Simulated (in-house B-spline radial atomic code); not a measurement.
**Np⁵⁶⁺: excited configurations**

Aim: the energies of several excited configurations of Np⁵⁶⁺ above a reference configuration, each from its own self-consistent run.

Program: in-house B-spline radial atomic code version 1. Level of theory: Dirac-Hartree-Fock, average of configuration, Fermi nucleus, basis-set limit. These are calculated values, not measurements, unless marked.

**1. The system**

```
element       : neptunium (Z = 93)
charge        : +56
electrons     : 37
configuration : [Kr] 4d1
Hamiltonian   : Dirac-Coulomb
nucleus       : Fermi, rms radius 5.744 fm
```

The outer shells:

[Kr] 4d1
```
[Kr] core
4d [↑ ][  ][  ][  ][  ]
```

The boxes draw the filling by Hund's rule, which heavy ions in jj coupling don't follow; these runs average over all states of the configuration.

Settings, as recorded:

```ini
Z = 93
electrons = 37.0
configuration = [Kr] 4d1
hamiltonian = dirac
method = hf
spin_polarised = False
nucleus = fermi
rms_radius = 5.743554869145866
mass_number = 237
atomic_mass = 237.04817164
speed_of_light = 137.035999084
```

The reference is known from an earlier run: -26406.541033 hartree in all. Up to eight levels, counted from the top:

```tsv
orbital	occupation	energy (eV)	<r> (bohr)
3p3/2	4	-7467.80	0.1512
3d3/2	4	-6909.37	0.1304
3d5/2	6	-6712.16	0.1355
4s1/2	2	-4146.25	0.2876
4p1/2	2	-3972.53	0.2828
4p3/2	4	-3649.00	0.3080
4d3/2	0.4	-3416.79	0.2943
4d5/2	0.6	-3351.51	0.3012
```

**2. Configuration [Kr] 5d1**

Settings, as recorded:

```ini
Z = 93
electrons = 37.0
configuration = [Kr] 5d1
hamiltonian = dirac
method = hf
spin_polarised = False
nucleus = fermi
rms_radius = 5.743554869145866
mass_number = 237
atomic_mass = 237.04817164
speed_of_light = 137.035999084
```

**3. [Ar] 3d9 4s2 4p6 4d1 8p1**

Settings: those of step 2 with these lines changed.

```diff
@@ -2,3 +2,3 @@
 electrons = 37.0
-configuration = [Kr] 5d1
+configuration = [Ar] 3d9 4s2 4p6 4d1 8p1
 hamiltonian = dirac
```

**4. Run with [Ar] 3d9 4s2 4p6 4d1 4f1**

Settings: those of step 3 with these lines changed.

```diff
@@ -2,3 +2,3 @@
 electrons = 37.0
-configuration = [Ar] 3d9 4s2 4p6 4d1 8p1
+configuration = [Ar] 3d9 4s2 4p6 4d1 4f1
 hamiltonian = dirac
```

**5. Run with [Ar] 3d10 4s2 4p5 4d1 8d1**

Settings: those of step 4 with these lines changed.

```diff
@@ -2,3 +2,3 @@
 electrons = 37.0
-configuration = [Ar] 3d9 4s2 4p6 4d1 4f1
+configuration = [Ar] 3d10 4s2 4p5 4d1 8d1
 hamiltonian = dirac
```

**6. [Ar] 3d10 4s2 4p5 4d1 5g1**

Settings: those of step 5 with these lines changed.

```diff
@@ -2,3 +2,3 @@
 electrons = 37.0
-configuration = [Ar] 3d10 4s2 4p5 4d1 8d1
+configuration = [Ar] 3d10 4s2 4p5 4d1 5g1
 hamiltonian = dirac
```

Before running: How far above the reference does each configuration lie (order and size, in eV)?

The runs gave:

| net move | configuration | energy above the reference (eV) | with Breit, QED, recoil (eV) | largest <r> (bohr) |
| --- | --- | --- | --- | --- |
| 4d → 5d | [Kr] 5d1 | 1334.40 | 1333.18 | 0.524 |
| 4p → 5g | [Ar] 3d10 4s2 4p5 4d1 5g1 | 1946.24 | 1940.76 | 0.462 |
| 4p → 8d | [Ar] 3d10 4s2 4p5 4d1 8d1 | 3003.15 | 2997.97 | 1.50 |
| 3d → 4f | [Ar] 3d9 4s2 4p6 4d1 4f1 | 3698.02 | 3690.59 | 0.307 |
| 3d → 8p | [Ar] 3d9 4s2 4p6 4d1 8p1 | 5990.55 | 5983.14 | 1.47 |

Quantum defects of the promoted electron, δ = n − ζ/√(−2ε) with ζ = 57 and ε its orbital energy in hartree:

| promotion | δ |
| --- | --- |
| 4d → 5d | 0.348 |
| 4p → 5g | 0.058 |
| 4p → 8d | 0.367 |
| 3d → 8p | 0.535 |

**Reading.** The energies run from 1334.40 eV (4d → 5d) to 5990.55 eV (3d → 8p). Koopmans' estimate of the ionisation threshold is 3351.51 eV; 2 configurations exceed it by over 2 % and could autoionise. Of those tabulated, the defect is largest for 8p (0.53) and least for 5g (0.06). Two partly filled shells share a symmetry and can mix in the average, which may lower the energy, for: 4p → 8d; 3d → 4f; 3d → 8p. These are averages over configurations, without correlation, not spectroscopic levels.

Cost: 6 timed runs behind this needed 0.41 to 0.66 s of wall time each (median 0.58 s), on one thread (processor not recorded).
